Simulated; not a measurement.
**InBi (P4/nmm): frozen displacement of one atom from a Python script**

The task is a frozen displacement of one atom, for InBi (P4/nmm).

The COD entry's cell or inner coordinates are ideal or old and differ from later refinements, so a difference from it is no clean test against experiment.

All numbers are computed with the Python package of the program. Level of theory: DFT r2SCAN, plane waves, PAW.

## 1. Starting point

It takes space group P4/nmm (No. 129, tetragonal). The conventional cell has a = 4.959 Å, b = 4.959 Å, c = 4.840 Å, α = 90.00°, β = 90.00°, γ = 90.00°. Around In (site symmetry -4m2) lie 4 Bi at 3.12 Å and 4 In at 3.51 Å. Bi (site symmetry 4mm) is surrounded by 4 In at 3.12 Å.

No structure file is read: the coordinates are typed or built in the script.

## 2. The code

The input, inbi_push.py:

```python
'''Frozen displacement of one atom in InBi.'''

from dataclasses import dataclass

import dft as az
import numpy as np
from pymatgen.core import Lattice, Structure
from pymatgen.io.ase import AseAtomsAdaptor


@dataclass(frozen=True)
class Settings:
    smearing: str = 'fermi_dirac'
    smearing_width: float = 0.1


cfg = Settings()


def main() -> None:
    pmg_structure = Structure(
        Lattice([(4.9589, 0.0, 0.0), (0.0, 4.9589, 0.0), (0.0, 0.0, 4.8396)]),
        ['In', 'In', 'Bi', 'Bi'],
        [
            (0.0, 0.0, 0.0),
            (0.5, 0.5, 0.0),
            (0.0, 0.5, 0.3918),
            (0.5, 0.0, 0.6082),
        ],
    )
    structure = az.Crystal.from_ase(AseAtomsAdaptor.get_atoms(pmg_structure))

    inverse = np.linalg.inv(np.array(structure.lattice.vectors))
    home = np.array(structure.sites[0].position)
    values = np.linspace(-0.05, 0.05, 5)
    energies, pulls = [], []
    for shift in values:
        moved = structure.move(0, to=home + shift * inverse[2])
        job = moved.calculation()
        job = job.kpoints(5).occupations(cfg.smearing, width=cfg.smearing_width)
        job = job.functional(az.Functional.R2SCAN)
        job = job.forces()
        summary = job.run().report
        energies.append(summary['free_energy_ev'])
        pulls.append(summary['forces_ev_ang'][0][2])

    # the force is minus the slope of the free energy
    print('shift (A)   dE (eV)   force along z (eV/A)')
    for shift, e, f in zip(values, energies, pulls):
        print(f'{shift:8.3f} {e - energies[2]:10.5f} {f:12.4f}')
    print(f'stiffness from energies {2 * np.polyfit(values, energies, 2)[0]:.3f}, from forces {-np.polyfit(values, pulls, 1)[0]:.3f} eV/A^2')


if __name__ == '__main__':
    main()
```

## 3. Launch

Command:

```
python inbi_push.py
```

Log:

```text
DeckWarning: basis.ecutwfc = 500 eV, auto-derived from the records' recommended cutoffs: set by In (their level for a meta-GGA)
shift (A)   dE (eV)   force along z (eV/A)
  -0.050    0.00445       0.1780
  -0.025    0.00111       0.0891
   0.000    0.00000       0.0000
   0.025    0.00111      -0.0891
   0.050    0.00445      -0.1780
stiffness from energies 3.562, from forces 3.561 eV/A^2
```

(Warnings from the package without file and line.)

Run time: 80 s. Hardware: 1 thread of Arm Neoverse V2, shared host; peak memory 0.78 GiB.

## 4. The engine's runs

From the records of these 5 runs:

```
run  shift of atom 1 from run 1 (Å)  energy from run 3 (meV/atom)  SCF cycles  CPU time (s)
  1                           0.000                          1.11           6            18
  2                           0.025                          0.28           6            18
  3                           0.050                          0.00           6           7.9
  4                           0.075                          0.28           6            17
  5                           0.100                          1.11           6            18
```

Energies are free energies F = E - TS of the smeared occupations. 

## 5. Summary of results

| quantity | value |
| --- | --- |
| runs compared | 5 |
| range of energy | 1.11 meV/atom |
| lowest point, shift of atom 1 from run 1 (Å) | 0.050 |

What this shows: The curvature of the energy gives 3.562 eV/Å² and the slope of the force 3.561 eV/Å², a positive curvature. Notes:
- The mesh is modest for a metal, so energies can be off by several to tens of meV an atom and pressures by half a GPa or more; differences at equal mesh fare better.
- In a metal a curvature from energy changes of a few meV or less hangs on mesh and smearing, in size and even in sign.
- Of the deposited cell: the entry's cell lengths or inner coordinates differ somewhat from later room-temperature determinations.
- Spin-orbit coupling, which matters for elements this heavy, is left out.
- All periodic images of the atom move with it, so the curvature is one diagonal element of the zone-centre force constants and no normal mode; a positive value doesn't exclude soft modes in which several atoms move.
